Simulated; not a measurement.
# O on Li (100), part 2 of 2

This session takes Li and sets out to compare the adsorption sites of O.

DFT PBEsol, scalar-relativistic, plane waves, PAW.

## (6) Summary of results

The summary covers parts 1 to 2.

| quantity | value |
| --- | --- |
| O: lowest end | E_ads -7.87 eV, from the bridge (Li-Li) start, 4 bonded, -0.97 Å high |

**Reading.** The strongest binding of O is 7.87 eV, a strong chemical bond when counted from the free atom, not from the element's molecule or solid; the ends span 6.09 eV. The surface itself gives way, with a slab atom moving 1.9 Å. It lowers the work function by 0.38 eV, as a dipole layer with its positive end outwards does. The adsorbate has gone 1.0 Å under the highest slab atom, into the surface. The slab runs have no spin polarisation, while the free adsorbate has its spin; a moment that survived on the surface would lower E_ads. A start on a symmetric site keeps its symmetry, so an end may be a saddle point and not a minimum. The final runs have no spin polarisation, so no magnetic state was tried and one may lie lower.

Wall times, where recorded: PBEsol cell relaxation, 2.4 s on 2 threads of Arm Neoverse V2; PBEsol relaxation (4 runs, 4 to 5 atoms), 8 s to 4.5 min each on one thread (processor not recorded). The times give a sense of scale, and aren't a controlled comparison. Some hosts were shared with other jobs. The program was a development build.
